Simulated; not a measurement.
# Ge: substituted relatives, part 2 of 4

What happens to the structure of Ge under Ge → Ru; Ge → C? Each swap replaces an element on all its sites; cell and atoms are relaxed again.

DFT r2SCAN, scalar-relativistic, plane waves, PAW. Earlier steps stand in the parts before.

### 5 A loose first relaxation (Ru)

The input, input.yaml:

```yaml
crystal:
  lattice:
    - [0.0, 3.2376298836, 3.2376298836]
    - [3.2376298836, 0.0, 3.2376298836]
    - [3.2376298836, 3.2376298836, 0.0]
  atoms:
    - { symbol: Ru, position: [0.5, 0.5, 0.5] }
    - { symbol: Ru, position: [0.75, 0.75, 0.75] }
basis:
  ecutwfc: 500
kpoints:
  mp_grid: { grid: [6, 6, 6] }
hamiltonian:
  xc: r2scan
scf:
  occupations: { method: gaussian, width: 0.1 }
output:
  forces: true
  stress: true
  eigenvalues: true
relax:
  adjacent_minimum: "off"
  f_tol: 0.05
  max_steps: 60
  cell: { stress_tol: 0.5 }
```

Launch:

```bash
dft run input.yaml --threads 1 --pin off --max-ram 2560MiB --backend cpu --events-out ev --progress --plain --runs-dir out
```

The log of the run:

```text
Warning: RAYON_NUM_THREADS=1 ignored (pool sized by the plan → 1); use --threads N
Engine: dft, aarch64-unknown-linux-gnu
Pseudopotentials: kind: paw
Pseudopotential: Ru, paw, valence charge 16, recommended cutoff 500 eV (meta_gga), Ru.paw
Functional definition: r2SCAN
  parameter k0 = 0.174
  parameter k1 = 0.065
  parameter a1 = 4.9479
  exchange = r2scan_x(k0 = k0, k1 = k1, a1 = a1)
  correlation = r2scan_c
Crystal: 2 atoms, lattice volume = 67.875 Å³
Basis set: ecut = 500 eV, 1759 PW (Γ), exchange–correlation on 144×144×144 points (64 copies of the dense FFT grid, shifted against one another)
Bands: 20, of which v1, the nominal top of the filled ones, is band 16 counted from 1 (15 counted from 0)
Symmetry: 48 space group operations
Space group: Fd-3m (ITA 227), of the structure as read, at distance tolerance 4.1e-5 Å
k-points: 16 of 216
Non-local potential: Ru, projectors of the file, l = 0: 3, l = 1: 2, l = 2: 2, l = 3: 1
PAW form: soft (Blöchl's): semilocal exchange-correlation on the pseudo side does not see the compensation charge
PAW frozen core: Ru, regenerated for the run's functional (the file was generated under x = pbe(κ = 0.804, μ = 0.2195149727645171), c = pbe(β = 0.06672455060314922))
PAW one-centre angular grid: Ru, 590 points (default); XC on 160 Gauss nodes
Initial density: superposition of atomic densities (neutral atoms: chi_scale 0, normalization atom), corrected by the library's trained network
Initial wavefunctions: pseudopotential atomic-orbital guess
Functional: x = r2scan, c = r2scan; τ floored in thin density (d = 2e-4 eV/Å³)
SCF iter   1: F=—  HF=-11775.172309 eV  |F-HF|=—  |Δ(HF+E_count)|=         —  Δρ=1.35e-2  dr2=6.09e-2  dr2_τ=2.58e-2  ethr=1.77e-3  ⟨swp⟩=4.2  Hψ=1232  notcnv=0
preconditioner: auto → LDOS  [metal: Δε(μ)=0.040 eV  Ē_g=2.920 eV  σ=0.100 eV  W_gap=0.22  n_scr=14 (ndim 8)  ℏωp=18.0 eV  f_vac=0.121  D(μ)=3.33/eV (n_scr^D=26)  β→1.0]
SCF iter   2: F=—  HF=-11775.199894 eV  |F-HF|=—  |Δ(HF+E_count)|=   2.76e-2  Δρ=2.68e-3  dr2=2.59e-3  dr2_τ=1.05e-3  ethr=1.90e-4  ⟨swp⟩=2.4  Hψ=666  notcnv=0
SCF iter   3: F=—  HF=-11775.202182 eV  |F-HF|=—  |Δ(HF+E_count)|=   2.29e-3  Δρ=1.63e-3  dr2=1.75e-3  dr2_τ=2.03e-4  ethr=8.09e-6  ⟨swp⟩=2.0  Hψ=574  notcnv=0
SCF iter   4: F=—  HF=-11775.201847 eV  |F-HF|=—  |Δ(HF+E_count)|=   3.35e-4  Δρ=1.39e-4  dr2=6.42e-6  dr2_τ=1.44e-6  ethr=5.45e-6  ⟨swp⟩=2.0  Hψ=445  notcnv=0
SCF iter   5: F=—  HF=-11775.201863 eV  |F-HF|=—  |Δ(HF+E_count)|=   1.51e-5  Δρ=1.83e-5  dr2=2.49e-7  dr2_τ=3.06e-8  ethr=2.01e-8  ⟨swp⟩=2.0  Hψ=577  notcnv=0
SCF iter   6: F=-11775.201863 eV  HF=-11775.201863 eV  |F-HF|=1.22e-10  |Δ(HF+E_count)|=   1.59e-7  Δρ=2.44e-6  dr2=2.80e-9  dr2_τ=4.39e-10  ethr=3.13e-10  ⟨swp⟩=5.6  Hψ=1437  notcnv=0
SCF 1 converged in 6 iterations: F = -11775.201863 eV  dr2 = 2.80e-9
relax step   1: F+E_penalty+E_count = -11775.20186275 eV  Δ(F+E_penalty+E_count) = +0.000e0 eV  max|allowed force component| = 4.626e-18 eV/Å  Δτ_max = 0.0000 Å  P = -25.519 GPa  Ω = 67.875 Å³  (6 SCF iters, dr2 threshold 1.00e-7 eV, accepted)
Crystal: 2 atoms, lattice volume = 58.425 Å³
Basis set: ecut = 500 eV, 1459 PW (Γ), exchange–correlation on 144×144×144 points (64 copies of the dense FFT grid, shifted against one another)
Initial density: handed on by an earlier stage of this run
Initial wavefunctions: those handed on with the density
iter 1 solved again at ethr=5.27e-4 eV; its pass at ethr=3.10e-3 eV (dr2=1.69e-1 eV) is discarded
SCF iter   1: F=—  HF=-11775.828747 eV  |F-HF|=—  |Δ(HF+E_count)|=         —  Δρ=1.82e-2  dr2=1.71e-1  dr2_τ=7.99e-1  ethr=5.27e-4  ⟨swp⟩=1.0  Hψ=1699  notcnv=0
preconditioner: auto → LDOS  [metal: Δε(μ)=0.097 eV  Ē_g=3.504 eV  σ=0.100 eV  W_gap=0.46  n_scr=14 (ndim 8)  ℏωp=19.4 eV  f_vac=0.079  D(μ)=3.47/eV (n_scr^D=26)  β→1.0]
SCF iter   2: F=—  HF=-11776.768045 eV  |F-HF|=—  |Δ(HF+E_count)|=   9.39e-1  Δρ=1.23e-2  dr2=6.87e-2  dr2_τ=1.39e-2  ethr=5.27e-4  ⟨swp⟩=2.1  Hψ=621  notcnv=0
SCF iter   3: F=—  HF=-11776.761125 eV  |F-HF|=—  |Δ(HF+E_count)|=   6.92e-3  Δρ=2.07e-3  dr2=9.71e-4  dr2_τ=1.81e-4  ethr=2.15e-4  ⟨swp⟩=2.0  Hψ=584  notcnv=0
SCF iter   4: F=—  HF=-11776.762080 eV  |F-HF|=—  |Δ(HF+E_count)|=   9.56e-4  Δρ=5.64e-4  dr2=8.30e-5  dr2_τ=7.45e-6  ethr=3.04e-6  ⟨swp⟩=2.1  Hψ=547  notcnv=0
SCF iter   5: F=—  HF=-11776.762150 eV  |F-HF|=—  |Δ(HF+E_count)|=   7.02e-5  Δρ=1.04e-4  dr2=4.20e-6  dr2_τ=4.24e-7  ethr=2.60e-7  ⟨swp⟩=2.1  Hψ=517  notcnv=0
SCF iter   6: F=-11776.762151 eV  HF=-11776.762151 eV  |F-HF|=8.14e-9  |Δ(HF+E_count)|=   4.38e-7  Δρ=1.08e-5  dr2=3.07e-8  dr2_τ=1.33e-8  ethr=6.25e-10  ⟨swp⟩=3.9  Hψ=1532  notcnv=0
SCF 2 converged in 6 iterations: F = -11776.762151 eV  dr2 = 3.07e-8
relax step   2: F+E_penalty+E_count = -11776.76215083 eV  Δ(F+E_penalty+E_count) = -1.560e0 eV  max|allowed force component| = 8.327e-17 eV/Å  Δτ_max = 0.0000 Å  P = -26.828 GPa  Ω = 58.425 Å³  energy of the carried Pulay correction = +3.031e-3 eV  (6 SCF iters, dr2 threshold 2.00e-7 eV, accepted)
Crystal: 2 atoms, lattice volume = 49.895 Å³
Basis set: ecut = 500 eV, 1243 PW (Γ), exchange–correlation on 144×144×144 points (64 copies of the dense FFT grid, shifted against one another)
iter 1 solved again at ethr=3.65e-4 eV; its pass at ethr=3.10e-3 eV (dr2=1.17e-1 eV) is discarded
SCF iter   1: F=—  HF=-11777.176037 eV  |F-HF|=—  |Δ(HF+E_count)|=         —  Δρ=1.72e-2  dr2=1.18e-1  dr2_τ=9.53e-1  ethr=3.65e-4  ⟨swp⟩=1.0  Hψ=1849  notcnv=0
preconditioner: auto → LDOS  [insulator: Δε(μ)=0.141 eV  Ē_g=4.234 eV  σ=0.100 eV  W_gap=0.57  n_scr=14 (ndim 8)  ℏωp=21.0 eV  f_vac=0.028  D(μ)=2.82/eV (n_scr^D=26)  ε∞_Penn≈25.7  β→1.0]
SCF iter   2: F=—  HF=-11778.144688 eV  |F-HF|=—  |Δ(HF+E_count)|=   9.69e-1  Δρ=1.18e-2  dr2=5.82e-2  dr2_τ=9.74e-3  ethr=3.65e-4  ⟨swp⟩=2.1  Hψ=633  notcnv=0
SCF iter   3: F=—  HF=-11778.137695 eV  |F-HF|=—  |Δ(HF+E_count)|=   6.99e-3  Δρ=1.92e-3  dr2=7.05e-4  dr2_τ=1.59e-4  ethr=1.82e-4  ⟨swp⟩=2.0  Hψ=563  notcnv=0
SCF iter   4: F=—  HF=-11778.138589 eV  |F-HF|=—  |Δ(HF+E_count)|=   8.94e-4  Δρ=5.52e-4  dr2=5.08e-5  dr2_τ=6.27e-6  ethr=2.20e-6  ⟨swp⟩=2.0  Hψ=593  notcnv=0
SCF iter   5: F=—  HF=-11778.138679 eV  |F-HF|=—  |Δ(HF+E_count)|=   8.95e-5  Δρ=8.05e-5  dr2=2.56e-6  dr2_τ=2.24e-7  ethr=1.59e-7  ⟨swp⟩=2.0  Hψ=492  notcnv=0
SCF iter   6: F=—  HF=-11778.138681 eV  |F-HF|=—  |Δ(HF+E_count)|=   2.17e-6  Δρ=2.33e-5  dr2=2.35e-7  dr2_τ=9.95e-9  ethr=6.25e-10  ⟨swp⟩=7.0  Hψ=1541  notcnv=0
SCF iter   7: F=-11778.138681 eV  HF=-11778.138681 eV  |F-HF|=1.05e-8  |Δ(HF+E_count)|=   3.45e-8  Δρ=6.65e-6  dr2=2.14e-8  dr2_τ=7.77e-10  ethr=6.25e-10  ⟨swp⟩=4.0  Hψ=1022  notcnv=0
SCF 3 converged in 7 iterations: F = -11778.138681 eV  dr2 = 2.14e-8
relax step   3: F+E_penalty+E_count = -11778.13868093 eV  Δ(F+E_penalty+E_count) = -1.377e0 eV  max|allowed force component| = 1.018e-16 eV/Å  Δτ_max = 0.0000 Å  P = -23.570 GPa  Ω = 49.895 Å³  energy of the carried Pulay correction = +6.186e-3 eV  (7 SCF iters, dr2 threshold 2.00e-7 eV, accepted)
Crystal: 2 atoms, lattice volume = 42.053 Å³
Basis set: ecut = 500 eV, 1067 PW (Γ), exchange–correlation on 144×144×144 points (64 copies of the dense FFT grid, shifted against one another)
iter 1 solved again at ethr=1.46e-4 eV; its pass at ethr=3.10e-3 eV (dr2=4.68e-2 eV) is discarded
SCF iter   1: F=—  HF=-11777.989163 eV  |F-HF|=—  |Δ(HF+E_count)|=         —  Δρ=1.44e-2  dr2=4.67e-2  dr2_τ=1.24e0  ethr=1.46e-4  ⟨swp⟩=1.0  Hψ=1965  notcnv=0
preconditioner: auto → none  [insulator: Δε(μ)=0.158 eV  Ē_g=5.150 eV  σ=0.100 eV  W_gap=0.61  n_scr=14 (ndim 8)  ℏωp=22.9 eV  f_vac=0.001  D(μ)=2.34/eV (n_scr^D=14)  ε∞_Penn≈20.8]
SCF iter   2: F=—  HF=-11779.013315 eV  |F-HF|=—  |Δ(HF+E_count)|=    1.02e0  Δρ=7.00e-3  dr2=2.24e-2  dr2_τ=3.55e-3  ethr=1.46e-4  ⟨swp⟩=2.1  Hψ=641  notcnv=0
SCF iter   3: F=—  HF=-11779.009058 eV  |F-HF|=—  |Δ(HF+E_count)|=   4.26e-3  Δρ=3.43e-3  dr2=2.11e-3  dr2_τ=3.43e-4  ethr=7.01e-5  ⟨swp⟩=2.1  Hψ=496  notcnv=0
SCF iter   4: F=—  HF=-11779.011205 eV  |F-HF|=—  |Δ(HF+E_count)|=   2.15e-3  Δρ=1.03e-3  dr2=4.37e-4  dr2_τ=8.04e-5  ethr=6.59e-6  ⟨swp⟩=2.1  Hψ=458  notcnv=0
SCF iter   5: F=—  HF=-11779.011170 eV  |F-HF|=—  |Δ(HF+E_count)|=   3.51e-5  Δρ=5.00e-4  dr2=1.12e-4  dr2_τ=6.71e-6  ethr=1.37e-6  ⟨swp⟩=1.4  Hψ=326  notcnv=0
SCF iter   6: F=—  HF=-11779.011147 eV  |F-HF|=—  |Δ(HF+E_count)|=   2.32e-5  Δρ=1.32e-4  dr2=6.36e-6  dr2_τ=5.71e-7  ethr=3.52e-7  ⟨swp⟩=2.2  Hψ=481  notcnv=0
SCF iter   7: F=—  HF=-11779.011146 eV  |F-HF|=—  |Δ(HF+E_count)|=   7.32e-7  Δρ=7.15e-5  dr2=1.82e-6  dr2_τ=1.33e-7  ethr=1.99e-8  ⟨swp⟩=1.7  Hψ=342  notcnv=0
SCF iter   8: F=-11779.011146 eV  HF=-11779.011146 eV  |F-HF|=3.74e-8  |Δ(HF+E_count)|=   1.60e-7  Δρ=1.82e-5  dr2=1.11e-7  dr2_τ=9.86e-9  ethr=6.25e-10  ⟨swp⟩=3.4  Hψ=1349  notcnv=0
SCF 4 converged in 8 iterations: F = -11779.011146 eV  dr2 = 1.11e-7
relax step   4: F+E_penalty+E_count = -11779.01114613 eV  Δ(F+E_penalty+E_count) = -8.725e-1 eV  max|allowed force component| = 1.203e-16 eV/Å  Δτ_max = 0.0000 Å  P = -9.007 GPa  Ω = 42.053 Å³  energy of the carried Pulay correction = +9.519e-3 eV  (8 SCF iters, dr2 threshold 2.00e-7 eV, accepted)
Crystal: 2 atoms, lattice volume = 39.601 Å³
Basis set: ecut = 500 eV, 965 PW (Γ), exchange–correlation on 144×144×144 points (64 copies of the dense FFT grid, shifted against one another)
iter 1 solved again at ethr=1.76e-5 eV; its pass at ethr=3.10e-3 eV (dr2=5.63e-3 eV) is discarded
SCF iter   1: F=—  HF=-11778.889423 eV  |F-HF|=—  |Δ(HF+E_count)|=         —  Δρ=5.21e-3  dr2=5.91e-3  dr2_τ=1.70e-1  ethr=1.76e-5  ⟨swp⟩=2.0  Hψ=1690  notcnv=0
preconditioner: auto → none  [insulator: Δε(μ)=0.204 eV  Ē_g=5.493 eV  σ=0.100 eV  W_gap=0.71  n_scr=14 (ndim 8)  ℏωp=23.6 eV  f_vac=0.000  D(μ)=2.26/eV (n_scr^D=14)  ε∞_Penn≈19.5]
SCF iter   2: F=—  HF=-11779.084017 eV  |F-HF|=—  |Δ(HF+E_count)|=   1.95e-1  Δρ=3.79e-3  dr2=6.57e-3  dr2_τ=7.63e-4  ethr=1.76e-5  ⟨swp⟩=2.0  Hψ=640  notcnv=0
SCF iter   3: F=—  HF=-11779.082414 eV  |F-HF|=—  |Δ(HF+E_count)|=   1.60e-3  Δρ=1.72e-3  dr2=8.89e-4  dr2_τ=8.84e-5  ethr=1.76e-5  ⟨swp⟩=2.1  Hψ=469  notcnv=0
SCF iter   4: F=—  HF=-11779.082596 eV  |F-HF|=—  |Δ(HF+E_count)|=   1.82e-4  Δρ=9.68e-4  dr2=3.06e-4  dr2_τ=2.24e-5  ethr=2.78e-6  ⟨swp⟩=2.7  Hψ=577  notcnv=0
SCF iter   5: F=—  HF=-11779.082588 eV  |F-HF|=—  |Δ(HF+E_count)|=   8.15e-6  Δρ=6.05e-4  dr2=1.51e-4  dr2_τ=5.42e-6  ethr=9.55e-7  ⟨swp⟩=1.0  Hψ=320  notcnv=0
SCF iter   6: F=—  HF=-11779.082563 eV  |F-HF|=—  |Δ(HF+E_count)|=   2.50e-5  Δρ=2.65e-4  dr2=3.10e-5  dr2_τ=1.30e-6  ethr=4.71e-7  ⟨swp⟩=2.1  Hψ=443  notcnv=0
SCF iter   7: F=—  HF=-11779.082556 eV  |F-HF|=—  |Δ(HF+E_count)|=   6.42e-6  Δρ=1.03e-4  dr2=4.58e-6  dr2_τ=2.21e-7  ethr=9.68e-8  ⟨swp⟩=2.5  Hψ=442  notcnv=0
SCF iter   8: F=—  HF=-11779.082555 eV  |F-HF|=—  |Δ(HF+E_count)|=   9.43e-7  Δρ=3.48e-5  dr2=5.21e-7  dr2_τ=2.84e-8  ethr=1.43e-8  ⟨swp⟩=2.2  Hψ=442  notcnv=0
SCF iter   9: F=-11779.082555 eV  HF=-11779.082555 eV  |F-HF|=9.58e-9  |Δ(HF+E_count)|=   1.15e-7  Δρ=5.83e-6  dr2=1.40e-8  dr2_τ=7.97e-10  ethr=6.25e-10  ⟨swp⟩=5.1  Hψ=1235  notcnv=0
SCF 5 converged in 9 iterations: F = -11779.082555 eV  dr2 = 1.40e-8
relax step   5: F+E_penalty+E_count = -11779.08255516 eV  Δ(F+E_penalty+E_count) = -7.141e-2 eV  max|allowed force component| = 1.342e-16 eV/Å  Δτ_max = 0.0000 Å  P = +0.373 GPa  Ω = 39.601 Å³  energy of the carried Pulay correction = +1.066e-2 eV  (9 SCF iters, dr2 threshold 2.00e-7 eV, accepted)
Basis set: ecut = 500 eV, 965 PW (Γ), exchange–correlation on 120×120×120 points (64 copies of the dense FFT grid, shifted against one another)
Initial wavefunctions: pseudopotential atomic-orbital guess (no wavefunctions were taken with the density)
iter 1 solved again at ethr=3.56e-7 eV; its pass at ethr=3.10e-3 eV (dr2=1.14e-4 eV) is discarded
SCF iter   1: F=—  HF=-11779.078693 eV  |F-HF|=—  |Δ(HF+E_count)|=         —  Δρ=7.49e-4  dr2=2.59e-5  dr2_τ=3.98e-4  ethr=3.56e-7  ⟨swp⟩=3.0  Hψ=2187  notcnv=0
preconditioner: auto → none  [insulator: Δε(μ)=0.206 eV  Ē_g=5.466 eV  σ=0.100 eV  W_gap=0.67  n_scr=14 (ndim 8)  ℏωp=23.6 eV  f_vac=0.000  D(μ)=2.21/eV (n_scr^D=14)  ε∞_Penn≈19.6]
SCF iter   2: F=—  HF=-11779.078718 eV  |F-HF|=—  |Δ(HF+E_count)|=   2.51e-5  Δρ=3.63e-4  dr2=5.72e-6  dr2_τ=5.69e-6  ethr=8.08e-8  ⟨swp⟩=2.0  Hψ=578  notcnv=0
SCF iter   3: F=—  HF=-11779.078725 eV  |F-HF|=—  |Δ(HF+E_count)|=   7.25e-6  Δρ=6.37e-5  dr2=1.30e-6  dr2_τ=2.04e-7  ethr=1.79e-8  ⟨swp⟩=2.0  Hψ=450  notcnv=0
SCF iter   4: F=—  HF=-11779.078726 eV  |F-HF|=—  |Δ(HF+E_count)|=   2.85e-7  Δρ=1.45e-5  dr2=1.11e-8  dr2_τ=1.67e-8  ethr=4.08e-9  ⟨swp⟩=2.0  Hψ=450  notcnv=0
SCF iter   5: F=-11779.078726 eV  HF=-11779.078726 eV  |F-HF|=1.44e-10  |Δ(HF+E_count)|=   3.38e-8  Δρ=2.20e-6  dr2=5.47e-10  dr2_τ=3.70e-10  ethr=6.25e-12  ⟨swp⟩=5.2  Hψ=1254  notcnv=0
SCF 6 converged in 5 iterations: F = -11779.078726 eV  dr2 = 5.47e-10
relax step   6: F+E_penalty+E_count = -11779.07872578 eV  Δ(F+E_penalty+E_count) = +3.829e-3 eV  max|allowed force component| = 1.156e-16 eV/Å  Δτ_max = 0.0000 Å  P = +0.324 GPa  Ω = 39.601 Å³  stress off target by 3.24e-1 GPa  SCF on the basis re-selected at this cell (its energy is not comparable with the rows above)  (5 SCF iters)
basis re-selected at this cell: Δ(F+E_penalty+E_count) = +3.829e-3 eV, ΔP = -0.049 GPa vs the last step (what re-selecting the basis moved, of the pressure what is left beyond the Pulay correction that the steps carried, after the strain that the cell walked since its last selection, with what the two solves' SCF thresholds leave and, on support functions, any second-order correction that the steps lacked; it is no measure of the basis error at this ecutwfc). The dense FFT grid was sized anew with the basis: this SCF ran on 30×30×30 points, the steps before it on 36×36×36, so part of this shift can come from that change (see relax.cell in the input reference). This SCF's stress stands 3.24e-1 GPa from its target on what of the cell is left free (relax.cell.stress_tol is 5.00e-1 GPa) and its largest allowed force component is 1.16e-16 eV/Å (relax.f_tol is 5.00e-2 eV/Å): within both
SCF converged after 5 iterations
Free energy (F): -11779.078726 eV
Harris-Foulkes:  -11779.078726 eV  (|F-HF|=1.44e-10)
Internal energy: -11779.067655 eV  (E = F + TS)
E sigma→0 (E₀):  -11779.073190 eV
Entropy (-TS):   -0.011071 eV (-5.535 meV/atom)
Fermi energy:    14.556932 eV
--- Per-component energies (eV) ---
  E_band       = -408.560391
  E_kinetic    = 1030.576272
  E_local      = -3830.467033  (includes V_loc(G=0)·N_el)
  E_nonlocal   = 690.437694
  E_hartree    = 1327.089116
  E_xc         = -365.888389
  E_vxc        = -529.856291  (∫ρ·V_xc dr)
  E_paw        = -6960.186002  (= ΣΔE_a)
  E_vpaw       = -460.844466  (= ΣTr[D̂ρ^β])
  E_aug_tail   = 0.000169  (compensation charges beyond the density's cutoff)
  E_vtau       = 37.415824  (kinetic-family band-sum trace: ∫τ·v_τ [+ j·A + Jᵃ·Aᵃ] dr)
  E_ewald      = -3670.007571
  E_core_change = -0.621911  (= ΣΔE_core)
  E_smearing   = -0.011071  (= −TS)
  E_closure    = 0.000000  (closes the sum)
  Σ components = -11779.078726   (vs F -11779.078726, Δ=0.00e0)
--- Forces (eV/Å), atoms counted from 1 ---
  atom   1  Ru    -0.00000000     0.00000000     0.00000000
  atom   2  Ru     0.00000000    -0.00000000    -0.00000000
  max |Σ_I F_I| component: 4.63e-17 eV/Å
--- Stress (GPa, compression-positive) ---
        0.324096      -0.000000      -0.000000
       -0.000000       0.324096       0.000000
       -0.000000       0.000000       0.324096
  P = ⅓ Tr σ = 0.3241 GPa (3.241 kbar)
--- Band table (eV; the first three rows and the last of 16) ---
  k-point 0: bands = ["-60.5607", "-59.9669", "-30.0337", "-30.0337", "-30.0337", "-29.0317", "-29.0317", "-29.0317", "8.8300", "10.4556", "10.4556", "11.1128", "11.1128", "11.1128", "14.1229", "14.1229", "14.1229", "16.5460", "16.5460", "27.9496"]
  k-point 1: bands = ["-60.5321", "-59.9969", "-30.0635", "-30.0635", "-30.0279", "-29.0381", "-29.0002", "-29.0002", "9.3421", "10.2929", "10.2929", "11.1231", "11.4281", "11.4281", "13.7221", "14.0647", "14.0647", "16.5246", "16.5246", "24.7847"]
  k-point 2: bands = ["-60.4622", "-60.0697", "-30.1182", "-30.1182", "-30.0174", "-29.0492", "-28.9420", "-28.9420", "10.3315", "10.3719", "10.3719", "11.3180", "11.4011", "11.4011", "13.3480", "14.3552", "14.3552", "16.3493", "16.3493", "20.4982"]
  k-point 15: bands = ["-60.2676", "-60.2676", "-30.2570", "-30.2570", "-29.5336", "-29.5336", "-28.7991", "-28.7991", "9.7636", "9.7636", "11.3839", "11.3839", "12.7383", "12.7383", "13.1347", "13.1347", "16.7626", "16.7626", "18.2971", "18.2971"]
--- Relaxed structure (5 steps of the walk, 5 accepted, 1 SCFs on fresh bases) ---
  F+E_penalty+E_count = -11779.07872578 eV   max|allowed force component| = 1.156e-16 eV/Å   (the final SCF, on the basis selected at the relaxed cell)
  cell:  # Å, volume = 39.6010 Å³
    - [7.515674252683048e-34, 2.705362731688309, 2.705362731688309]
    - [2.705362731688309, -6.1144469436367576e-34, 2.705362731688309]
    - [2.705362731688309, 2.705362731688309, -6.241830740297098e-34]
  atoms:
    - { symbol: Ru, position: [0.5, 0.5, 0.5] }
    - { symbol: Ru, position: [0.7499999999999999, 0.7499999999999999, 0.7499999999999999] }
```

Wall time 20 s (1 thread of Arm Neoverse V2, shared host); peak memory 0.51 GiB.

Step by step:

| step | energy from step 1 (eV/cell) | largest force component (eV/Å) | pressure (GPa) | volume (Å³) |
| --- | --- | --- | --- | --- |
| 1 | 0.0000 | 0.0000 | -25.52 | 67.88 |
| 2 | -1.5603 | 0.0000 | -26.83 | 58.42 |
| 3 | -2.9368 | 0.0000 | -23.57 | 49.89 |
| 4 | -3.8093 | 0.0000 | -9.01 | 42.05 |
| 5 | -3.8807 | 0.0000 | 0.37 | 39.60 |
| 6 | -3.8769 | 0.0000 | 0.32 | 39.60 |

Step 1 is the start. Step 6 repeats the geometry before it on a plane-wave basis chosen anew for that cell, so its energy need not be comparable with the rows above.

Lengths and angles in the start's conventional setting:

|  | before | after | change |
| --- | --- | --- | --- |
| a (Å) | 6.475 | 5.411 | -16.4 % |
| b (Å) | 6.475 | 5.411 | -16.4 % |
| c (Å) | 6.475 | 5.411 | -16.4 % |
| volume (Å³/atom) | 33.94 | 19.80 | -41.7 % |
| shortest distance (Å) | 2.804 | 2.343 | -16.4 % |
| space group (0.01 Å) | Fd-3m | Fd-3m | same |

Forces and stress were held to the start's 48 operations: a distortion of lower symmetry was not tested.

### 6 The relaxation (Ru)

The input, input.yaml:

```yaml
crystal:
  lattice:
    - [0.0, 2.7053627317, 2.7053627317]
    - [2.7053627317, 0.0, 2.7053627317]
    - [2.7053627317, 2.7053627317, 0.0]
  atoms:
    - { symbol: Ru, position: [0.5, 0.5, 0.5] }
    - { symbol: Ru, position: [0.75, 0.75, 0.75] }
basis:
  ecutwfc: 500
kpoints:
  mp_grid: { grid: [14, 14, 14] }
hamiltonian:
  xc: r2scan
scf:
  occupations: { method: gaussian, width: 0.1 }
output:
  forces: true
  stress: true
  eigenvalues: true
relax:
  adjacent_minimum: "off"
  f_tol: 0.01
  max_steps: 60
  cell: { stress_tol: 0.1 }
```

Launch:

```bash
dft run input.yaml --threads 1 --pin off --max-ram 2560MiB --backend cpu --events-out ev --progress --plain --runs-dir out
```

The log of the run, shortened:

```text
Warning: RAYON_NUM_THREADS=1 ignored (pool sized by the plan → 1); use --threads N
[...]
Pseudopotentials: kind: paw
Pseudopotential: Ru, paw, valence charge 16, recommended cutoff 500 eV (meta_gga), Ru.paw
Functional definition: r2SCAN
[...]
Crystal: 2 atoms, lattice volume = 39.601 Å³
Basis set: ecut = 500 eV, 965 PW (Γ), exchange–correlation on 120×120×120 points (64 copies of the dense FFT grid, shifted against one another)
[...]
  F+E_penalty+E_count = -11779.08995855 eV   max|allowed force component| = 8.327e-17 eV/Å   (the final SCF, on the basis selected at the relaxed cell)
  cell:  # Å, volume = 39.6775 Å³
    - [-1.528611609868677e-34, 2.7071031124241296, 2.7071031124241296]
    - [2.7071031124241296, -1.2738430082238975e-34, 2.7071031124241296]
    - [2.7071031124241296, 2.7071031124241296, 2.5476860164477947e-35]
  atoms:
    - { symbol: Ru, position: [0.5, 0.5, 0.5] }
    - { symbol: Ru, position: [0.7500000000000001, 0.7500000000000001, 0.7500000000000001] }
```

Wall time 23 s (1 thread of Arm Neoverse V2, shared host); peak memory 0.48 GiB.

Relaxation path:

```
step  energy from step 1 (eV/cell)  largest force component (eV/Å)  pressure (GPa)  volume (Å³)
   1                        0.0000                          0.0000            0.25        39.60
   2                        0.0000                          0.0000           -0.10        39.68
   3                        0.0000                          0.0000           -0.10        39.68
```

Step 1 is the start. Step 3 repeats the geometry before it on a plane-wave basis chosen anew for that cell, so its energy need not be comparable with the rows above.

Lengths and angles in the start's conventional setting:

|  | before | after | change |
| --- | --- | --- | --- |
| a (Å) | 5.411 | 5.414 | +0.1 % |
| b (Å) | 5.411 | 5.414 | +0.1 % |
| c (Å) | 5.411 | 5.414 | +0.1 % |
| volume (Å³/atom) | 19.80 | 19.84 | +0.2 % |
| shortest distance (Å) | 2.343 | 2.344 | +0.1 % |
| space group (0.01 Å) | Fd-3m | Fd-3m | same |

The run keeps the 48 symmetry operations of the start, so it could not have lowered the symmetry.

### 7 Swap Ge → C

The start of C: fractional positions of relaxed Ge, cell scaled by 0.749, a guess from tabulated radii.

[end of part 2 of 4]
